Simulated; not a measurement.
# Os (hcp): from the first guess to the electronic structure, part 3 of 3

Aim: bring Os (hcp) to zero pressure, then compute its bands, density of states and charges. Whether the element takes this structure at low temperature is a separate question.

unnamed code; DFT HSE06, scalar-relativistic, plane waves, PAW (the target; the first runs use scalar-relativistic PBE).

## Step 5: Volume 13.792 Å³/atom, shape and atoms relaxed

input.yaml

```yaml
crystal:
  lattice:
    - [2.7165656212, 0.0, 0.0]
    - [-1.3582828106, 2.352614839, 0.0]
    - [0.0, 0.0, 4.3161674973]
  atoms:
    - { symbol: Os, position: [0.3333333333, 0.6666666667, 0.75] }
    - { symbol: Os, position: [0.6666666667, 0.3333333333, 0.25] }
basis:
  ecutwfc: 420
  ecutrho_ratio: 4
kpoints:
  mp_grid: { grid: [8, 8, 6] }
hamiltonian:
  xc: hse06
scf:
  occupations: { method: gaussian, width: 0.05 }
output:
  forces: true
  stress: true
  eigenvalues: true
relax:
  f_tol: 0.04
  max_steps: 40
  cell: { stress_tol: 0.4, fix: [volume] }
```

Log, cut to the lines that bear on the results:

```text
Warning: RAYON_NUM_THREADS=4 ignored (pool sized by the plan → 4); use --threads N
[...]
Pseudopotentials: kind: paw
Pseudopotential: Os, paw, valence charge 16, recommended cutoff 420 eV (normal), Os.paw
Functional definition: HSE06
[...]
Crystal: 2 atoms, lattice volume = 27.585 Å³
Basis set: ecut = 420 eV, 537 PW (Γ), exchange–correlation on 40×40×60 points (8 copies of the dense FFT grid, shifted against one another)
[...]
  F+E_penalty+E_count = -22771.76761883 eV   max|allowed force component| = 4.025e-16 eV/Å   (the final SCF, on the basis selected at the relaxed cell)
  cell:  # Å, volume = 27.5848 Å³
    - [2.719109563953672, 0.0, 4.6174936915446714e-34]
    - [-1.359554781976836, 2.354817958057108, -2.3087468457723357e-34]
    - [7.336423620666075e-34, 0.0, 4.308095040918698]
  atoms:
    - { symbol: Os, position: [0.3333333333333333, 0.6666666666666666, 0.75] }
    - { symbol: Os, position: [0.6666666666666666, 0.3333333333333333, 0.24999999999999997] }
```

Run time: 30 s. Hardware: 4 threads of an x86-64 CPU, shared host; peak memory 1.4 GiB.

How the relaxation went:

```csv
step,energy from step 1 (meV/atom),largest force component (eV/Å),pressure (GPa),volume (Å³/atom)
1,0.0,0.000,-0.09,13.792
2,0.2,0.000,0.06,13.792
3,-0.1,0.000,-0.04,13.792
4,-0.1,0.000,-0.04,13.792
```

Step 1 is the start. Step 2 was tried and not accepted. Step 4 repeats the geometry before it on a plane-wave basis chosen anew for the final cell, which leaves the energy as it was. The run keeps the 24 symmetry operations that it found, so it can't reach a distortion that breaks them.

This gives: volume 13.792 Å³/atom, pressure -0.04 GPa, no gap.

## Step 6: Pressure against volume so far

```csv
step,level,mesh,relaxed,volume (Å³/atom),pressure (GPa)
2,PBE,8×8×6,all,14.282,-0.35
3,HSE06,8×8×6,nothing,14.282,-14.70
4,HSE06,8×8×6,"shape, atoms",12.882,36.43
5,HSE06,8×8×6,"shape, atoms",13.792,-0.04
```

The cell before and after:

| cell as typed | before | after | change |
| --- | --- | --- | --- |
| a (Å) | 2.740 | 2.719 | -0.8 % |
| b (Å) | 2.740 | 2.719 | -0.8 % |
| c (Å) | 4.326 | 4.308 | -0.4 % |
| volume (Å³/atom) | 14.065 | 13.792 | -1.9 % |
| shortest distance (Å) | 2.680 | 2.665 | -0.5 % |
| space group | P6_3/mmc | P6_3/mmc | same |

## Step 7: The electronic structure

input.yaml

```yaml
crystal:
  lattice:
    - [2.719109564, 0.0, 0.0]
    - [-1.359554782, 2.3548179581, 0.0]
    - [0.0, 0.0, 4.3080950409]
  atoms:
    - { symbol: Os, position: [0.3333333333, 0.6666666667, 0.75] }
    - { symbol: Os, position: [0.6666666667, 0.3333333333, 0.25] }
basis:
  ecutwfc: 420
  ecutrho_ratio: 4
kpoints:
  mp_grid: { grid: [8, 8, 6] }
  band_path:
    path:
      - [[0.0, 0.0, 0.0], [0.5, 0.0, 0.0], [0.33333333, 0.33333333, 0.0], [0.0, 0.0, 0.0], [0.0, 0.0, 0.5], [0.5, 0.0, 0.5], [0.33333333, 0.33333333, 0.5], [0.0, 0.0, 0.5]]
      - [[0.5, 0.0, 0.5], [0.5, 0.0, 0.0]]
      - [[0.33333333, 0.33333333, 0.5], [0.33333333, 0.33333333, 0.0]]
    npoints: 4
hamiltonian:
  xc: hse06
scf:
  occupations: { method: gaussian, width: 0.05 }
output:
  forces: true
  stress: true
  eigenvalues: true
  populations: true
  dos: { projected: true, de: 0.02 }
  bader: false
```

Log:

```text
Warning: output.stress: scf.convergence.dr2_threshold = 1e-7 eV (the SCF's general default) is looser than the 2e-10 eV advised for a printed stress (1e-10 eV for each atom of the cell: 2). What an SCF threshold leaves in a stress goes as its square root, and in the free energy as the threshold itself, and one threshold admits the most on a small cell: of the crystals measured, under no hybrid functional and no lock of the moments, on runs that ended without the residual-converged pass, on stresses that held no estimate of that error, the worst erred by over 100 MPa in a component at 1e-7 eV an atom and by under 5 at 1e-10. Set scf.convergence.dr2_threshold to 2e-10 eV or tighter. The threshold is an SCF's pass mark: one that does not reach it within its budget of iterations ends unconverged, or closes short of it on a stop that the run arms, and scf.convergence.dr2_threshold's page says what that costs each kind of run
Warning: output.stress: scf.exx.energy_threshold = 1e-6 eV is looser than the 2e-8 eV advised for a stress under a hybrid functional (1e-8 eV for each atom of the cell: 2). Every SCF of the exchange loop can meet its threshold on dr2 while the loop round them stops early: no threshold on dr2 bounds what that leaves in the stress. Set scf.exx.energy_threshold to 2e-8 eV or tighter. The threshold is the loop's pass mark: a loop that does not reach it within its budget of cycles ends unconverged, and scf.exx.energy_threshold's page has the law
Warning: RAYON_NUM_THREADS=4 ignored (pool sized by the plan → 4); use --threads N
Engine: dft, x86_64-unknown-linux-gnu
Pseudopotentials: kind: paw
Pseudopotential: Os, paw, valence charge 16, recommended cutoff 420 eV (normal), Os.paw
Functional definition: HSE06
  parameter a = 0.25
  parameter omega = 0.11/bohr
  exchange = pbe_x - a*pbe_x_sr(omega) + a*exact_x_sr(omega)
  correlation = pbe_c
Crystal: 2 atoms, lattice volume = 27.585 Å³
Basis set: ecut = 420 eV, 537 PW (Γ), exchange–correlation on 40×40×60 points (8 copies of the dense FFT grid, shifted against one another)
Bands: 20, of which v1, the nominal top of the filled ones, is band 16 counted from 1 (15 counted from 0)
Symmetry: 24 space group operations
Space group: P63/mmc (ITA 194), of the structure as read, at distance tolerance 3.0e-5 Å
k-points: 40 of 384
Non-local potential: Os, projectors of the file, l = 0: 3, l = 1: 2, l = 2: 2, l = 3: 1
PAW form: soft (Blöchl's): semilocal exchange-correlation on the pseudo side does not see the compensation charge
PAW frozen core: Os, regenerated for the run's functional, and the local potential with it (the file was generated under x = pbe(κ = 0.804, μ = 0.2195149727645171), c = pbe(β = 0.06672455060314922))
PAW one-centre angular grid: Os, 590 points (default); XC on 64 Gauss nodes
Initial density: superposition of atomic densities (neutral atoms: chi_scale 0, normalization atom), corrected by the library's trained network
Initial wavefunctions: pseudopotential atomic-orbital guess
Functional: x = pbe(κ = 0.804, μ = 0.2195149727645171), c = pbe(β = 0.06672455060314922), warm-up for x = pbe(κ = 0.804, μ = 0.2195149727645171) + 0.25 (exact − pbe) at short range (hse, ω = 0.20786987370883472 Å⁻¹), c = pbe(β = 0.06672455060314922); HSE06 as pw.x's `hse` composes it (authors' and Libxc's form: `xc: wpbeh`)
SCF iter   1: F=—  HF=-22769.066498 eV  |F-HF|=—  |Δ(HF+E_count)|=         —  Δρ=1.25e-2  dr2=2.56e-2  ethr=1.77e-3  ⟨swp⟩=5.0  Hψ=2950  notcnv=0
preconditioner: auto → none  [insulator: Δε(μ)=0.052 eV  Ē_g=7.035 eV  σ=0.050 eV  W_gap=0.53  n_scr=8 (ndim 8)  ℏωp=28.3 eV  f_vac=0.000  D(μ)=2.25/eV (n_scr^D=22)]
iter 2 solved again at ethr=4.37e-6 eV; its pass at ethr=7.99e-5 eV (dr2=1.40e-3 eV) is discarded
SCF iter   2: F=—  HF=-22769.061787 eV  |F-HF|=—  |Δ(HF+E_count)|=   4.71e-3  Δρ=4.56e-3  dr2=1.40e-3  ethr=4.37e-6  ⟨swp⟩=2.0  Hψ=3355  notcnv=0
SCF iter   3: F=—  HF=-22769.062999 eV  |F-HF|=—  |Δ(HF+E_count)|=   1.21e-3  Δρ=1.68e-3  dr2=1.61e-4  ethr=4.37e-6  ⟨swp⟩=2.4  Hψ=1469  notcnv=0
SCF iter   4: F=—  HF=-22769.063224 eV  |F-HF|=—  |Δ(HF+E_count)|=   2.25e-4  Δρ=7.55e-5  dr2=1.44e-6  ethr=5.02e-7  ⟨swp⟩=3.0  Hψ=1599  notcnv=0
SCF iter   5: F=—  HF=-22769.063224 eV  |F-HF|=—  |Δ(HF+E_count)|=   5.43e-7  Δρ=2.33e-5  dr2=1.23e-7  ethr=4.49e-9  ⟨swp⟩=3.0  Hψ=1751  notcnv=0
SCF iter   6: F=—  HF=-22769.063223 eV  |F-HF|=—  |Δ(HF+E_count)|=   4.12e-8  Δρ=4.08e-6  dr2=3.69e-9  ethr=3.84e-10  ⟨swp⟩=3.0  Hψ=1990  notcnv=0
SCF iter   7: F=-22769.063223 eV  HF=-22769.063223 eV  |F-HF|=1.82e-11  |Δ(HF+E_count)|=   1.39e-9  Δρ=2.97e-7  dr2=1.81e-11  ethr=1.15e-11  ⟨swp⟩=3.0  Hψ=2002  notcnv=0
SCF 1 converged in 7 iterations: F = -22769.063223 eV  dr2 = 1.81e-11
Initial density: handed on by an earlier stage of this run
Initial wavefunctions: those handed on with the density
Functional: x = pbe(κ = 0.804, μ = 0.2195149727645171) + 0.25 (exact − pbe) at short range (hse, ω = 0.20786987370883472 Å⁻¹), c = pbe(β = 0.06672455060314922); HSE06 as pw.x's `hse` composes it (authors' and Libxc's form: `xc: wpbeh`)
Exchange kernel: α = 0.2500, screened, ω = 0.2079 Å⁻¹, Wigner–Seitz truncation, v(0) = 1046.3395 eV·Å³, q-mesh 8×8×6, nearest image of the exchange supercell L = 21.75 Å, pair-density grid 15×15×20, without the augmentation charges, whose exchange is taken in its separable form by FFT convolution over the k-point mesh (sized by the pseudopotential files, 16×16×30 at the most), smooth part of the exact exchange by density-matrix convolution
Frozen-core exchange: fock
iter 1 solved again at ethr=3.86e-5 eV; its pass at ethr=1.00e-1 eV (dr2=1.24e-2 eV) is discarded
SCF iter   1: F=—  HF=-22771.771388 eV  |F-HF|=—  |Δ(HF+E_count)|=         —  Δρ=7.28e-3  dr2=1.44e-2  ethr=3.86e-5  ⟨swp⟩=3.5  Hψ=3185  notcnv=0
preconditioner: auto → none  [metal: Δε(μ)=0.025 eV  Ē_g=8.074 eV  σ=0.050 eV  W_gap=0.28  n_scr=8 (ndim 8)  ℏωp=28.3 eV  f_vac=0.000  D(μ)=2.40/eV (n_scr^D=34)]
SCF iter   2: F=—  HF=-22771.765241 eV  |F-HF|=—  |Δ(HF+E_count)|=   6.15e-3  Δρ=1.25e-3  dr2=3.79e-4  ethr=3.86e-5  ⟨swp⟩=3.0  Hψ=2043  notcnv=0
SCF iter   3: F=—  HF=-22771.767584 eV  |F-HF|=—  |Δ(HF+E_count)|=   2.34e-3  Δρ=9.14e-4  dr2=1.42e-4  ethr=4.34e-7  ⟨swp⟩=4.0  Hψ=2159  notcnv=0
SCF iter   4: F=—  HF=-22771.767534 eV  |F-HF|=—  |Δ(HF+E_count)|=   5.04e-5  Δρ=2.83e-4  dr2=1.26e-5  ethr=4.27e-7  ⟨swp⟩=3.0  Hψ=1760  notcnv=0
SCF iter   5: F=-22771.767587 eV  HF=-22771.767588 eV  |F-HF|=7.60e-7  |Δ(HF+E_count)|=   5.36e-5  Δρ=9.68e-5  dr2=1.71e-6  ethr=1.36e-8  ⟨swp⟩=3.8  Hψ=2053  notcnv=0
SCF 2 stopped early in 5 iterations: F = -22771.767587 eV  dr2 = 1.71e-6
hybrid outer 1: dexx = +2.773e-3 eV, tail = 1.09e-5 eV
Exchange kernel: α = 0.2500, screened, ω = 0.2079 Å⁻¹, Wigner–Seitz truncation, v(0) = 1046.3395 eV·Å³, q-mesh 8×8×6, nearest image of the exchange supercell L = 21.75 Å, pair-density grid 15×15×20, without the augmentation charges, whose exchange is taken in its separable form by FFT convolution over the k-point mesh (sized by the pseudopotential files, 16×16×30 at the most), smooth part of the exact exchange by density-matrix convolution
Frozen-core exchange: fock
SCF iter   1: F=—  HF=-22771.767618 eV  |F-HF|=—  |Δ(HF+E_count)|=         —  Δρ=4.83e-5  dr2=3.90e-7  ethr=1.70e-7  ⟨swp⟩=3.5  Hψ=1826  notcnv=0
preconditioner: auto → none  [metal: Δε(μ)=0.017 eV  Ē_g=8.051 eV  σ=0.050 eV  W_gap=0.18  n_scr=8 (ndim 8)  ℏωp=28.3 eV  f_vac=0.000  D(μ)=2.64/eV (n_scr^D=34)]
SCF iter   2: F=—  HF=-22771.767619 eV  |F-HF|=—  |Δ(HF+E_count)|=   5.62e-7  Δρ=2.12e-5  dr2=6.63e-8  ethr=5.99e-10  ⟨swp⟩=3.0  Hψ=1959  notcnv=0
SCF iter   3: F=—  HF=-22771.767619 eV  |F-HF|=—  |Δ(HF+E_count)|=   1.26e-7  Δρ=1.20e-5  dr2=1.75e-8  ethr=7.43e-11  ⟨swp⟩=2.8  Hψ=1633  notcnv=0
SCF iter   4: F=-22771.767619 eV  HF=-22771.767619 eV  |F-HF|=2.84e-10  |Δ(HF+E_count)|=   3.09e-8  Δρ=1.37e-6  dr2=3.95e-10  ethr=2.66e-11  ⟨swp⟩=3.0  Hψ=1774  notcnv=0
SCF 3 converged in 4 iterations: F = -22771.767619 eV  dr2 = 3.95e-10
  Residual-converged pass: ⟨swp⟩=2.0  Hψ=1442  notcnv=0  max |occ|·‖R‖ = 2.3e-6 eV (tolerance 2.4e-6 eV)  dr2=3.91e-10  dr2_onsite=2.14e-11  max |Δocc| = 2.0e-12
hybrid outer 2: dexx = +1.549e-6 eV, tail = 4.61e-9 eV, Δε = 2.03e-3 eV (about 4.86e-5 eV left of the loop's levels)
NSCF: frozen V_eff on 39 k-points
hybrid SCF converged: 2 outer / 9 inner (+7 warm-up), last move |dexx| = 1.55e-6 eV, tail = 4.61e-9 eV
Stability not checked: this state was not tested for a lower state beside it, because the functional holds exact exchange (a hybrid, or Hartree-Fock), whose exchange loop this test does not read (fock_operator; see scf.lower_state_search)
Free energy (F): -22771.767619 eV
Frozen-core exchange: fock
Harris-Foulkes:  -22771.767619 eV  (|F-HF|=2.84e-10)
Internal energy: -22771.764297 eV  (E = F + TS)
E sigma→0 (E₀):  -22771.765958 eV
Entropy (-TS):   -0.003322 eV (-1.661 meV/atom)
Fermi energy:    26.168651 eV
--- Per-component energies (eV) ---
  E_band       = -187.577606
  E_kinetic    = 1123.221690
  E_local      = -1529.251275  (includes V_loc(G=0)·N_el)
  E_nonlocal   = -1.231124
  E_hartree    = 638.231277
  E_xc         = -425.230031
  E_vxc        = -450.497988  (∫ρ·V_xc dr)
  E_exx        = -102.103394  (= α·E_x^exact, valence–valence)
  E_paw        = -18031.743563  (= ΣΔE_a)
  E_vpaw       = -402.075349  (= ΣTr[D̂ρ^β])
  E_aug_tail   = -0.000156  (compensation charges beyond the density's cutoff)
  E_ewald      = -4438.893752
  E_core_change = -4.763969  (= ΣΔE_core)
  E_smearing   = -0.003322  (= −TS)
  E_closure    = 0.000000  (closes the sum)
  Σ components = -22771.767619   (vs F -22771.767619, Δ=3.64e-12)
--- Forces (eV/Å), atoms counted from 1 ---
  atom   1  Os    -0.00000000     0.00000000     0.00000000
  atom   2  Os    -0.00000000    -0.00000000     0.00000000
  max |Σ_I F_I| component: 3.70e-17 eV/Å
--- Stress (GPa, compression-positive) ---
       -0.063747       0.000000       0.000000
        0.000000      -0.063747       0.000000
        0.000000       0.000000       0.011504
  P = ⅓ Tr σ = -0.0387 GPa (-0.387 kbar)
--- Band table (eV; the first three rows and the last of 40) ---
  k-point 0: bands = ["-64.7453", "-64.5957", "-23.5241", "-22.3403", "-22.3403", "-22.1245", "-22.1245", "-22.0760", "13.8812", "17.2216", "22.5229", "22.5229", "22.7522", "23.4300", "23.4300", "24.2255", "24.2255", "25.9395", "28.2924", "28.2924"]
  k-point 1: bands = ["-64.7354", "-64.6059", "-23.4330", "-22.3261", "-22.3261", "-22.1796", "-22.1393", "-22.1393", "14.2695", "17.2769", "22.2964", "22.2964", "22.5433", "23.1862", "23.1862", "24.8379", "24.8379", "24.8600", "28.3271", "28.3271"]
  k-point 2: bands = ["-64.7082", "-64.6334", "-23.1800", "-22.4572", "-22.2873", "-22.2873", "-22.1794", "-22.1794", "15.3155", "17.2431", "22.0954", "22.1149", "22.1149", "22.6791", "22.6791", "22.9787", "26.0701", "26.0701", "28.1192", "28.1192"]
  k-point 39: bands = ["-64.5858", "-64.5858", "-23.2571", "-23.2571", "-22.8280", "-22.8280", "-22.3325", "-22.3325", "18.9763", "18.9763", "20.6233", "20.6233", "22.1644", "22.1644", "24.7041", "24.7041", "28.4188", "28.4188", "34.4048", "34.4048"]
--- Löwdin populations: 2 sites ---
  site symbol       q [e]
     0     Os     15.8017
     1     Os     15.8017
  spilling = 0.012396 (of n_electrons = 32.000000)
```

It took 55 s on 4 threads of an x86-64 CPU, shared host; peak memory 1.3 GiB.

Result: volume 13.792 Å³/atom, pressure -0.04 GPa, a metal on this mesh.

Levels next to the Fermi level at the named points, in eV from the Fermi level:

```csv
point,filled
Γ,-1.94 -1.94 -0.23
M,-3.35 -3.10 -2.28
K,-4.10 -4.10 -1.66
A,-3.91 -3.91 -3.91
L,-1.44 -0.29 -0.29
H,-4.02 -1.66 -1.66
```

Empty levels over 1.1 eV, where the set of bands solved is no longer complete, are left out.

Bands that cross the Fermi level on the path (counted from 0), with the number of crossings: 15: 4, 16: 3, 17: 3.

The density of states, summed over windows 1 eV wide (Fermi level at zero):

```csv
from,to,total,Os 5d,Os 6s
-7,-6,1.34,1.22,0.10
-6,-5,2.17,2.00,0.11
-5,-4,1.54,1.42,0.08
-4,-3,2.43,2.23,0.12
-3,-2,2.22,1.98,0.12
-2,-1,1.28,1.12,0.08
-1,0,1.05,0.96,0.03
0,1,1.00,0.95,0.02
```

Below -7 eV the file holds 3.6 more states, down to its end at -10 eV.

The projection uses the shells of the potentials' files: it has no valence p orbitals on Os, so such weight is missing from the shares.

## Step 8: Results

What follows sums up all 3 parts. Changes of volume or cell count from the first structure of part 1.

| quantity | value |
| --- | --- |
| space group | P6_3/mmc (No. 194) |
| conventional cell | a = 2.719 Å, b = 2.719 Å, c = 4.308 Å, α = 90.00°, β = 90.00°, γ = 120.00° |
| volume | 13.792 Å³/atom |
| pressure | -0.04 GPa |
| gap | none (metal) |
| states at the Fermi level | about 1 per eV per cell |

What this shows: From the first run shown, the volume went from 14.06 to 13.79 Å³/atom (-1.9 %) in 4 runs, where the pressure is zero within 0.04 GPa. It comes out metallic; the largest share of the states at the Fermi level is Os 5d (98 % of the projected weight). Measured lattice constant a of Os: 2.7332 Å (300 K; powder; “Specific Heat of the beta-Pyrochlore Oxide Superconductors CsOs2O6 and RbOs2O6”, 2005, arxiv:cond-mat/0501736). This calculation gives 2.719 Å (-0.5 %). The calculation is for 0 K without zero-point motion. Measured lattice constant c of Os: 4.3182 Å (300 K; powder; “Specific Heat of the beta-Pyrochlore Oxide Superconductors CsOs2O6 and RbOs2O6”, 2005, arxiv:cond-mat/0501736). This calculation gives 4.308 Å (-0.2 %). Spin–orbit coupling is left out, though the cell holds Os; in elements this heavy it can shift levels and gaps by tenths of an eV. The program warned that the SCF threshold is loose for the stress of this hybrid run. For a metal under a hybrid functional this mesh is coarse.
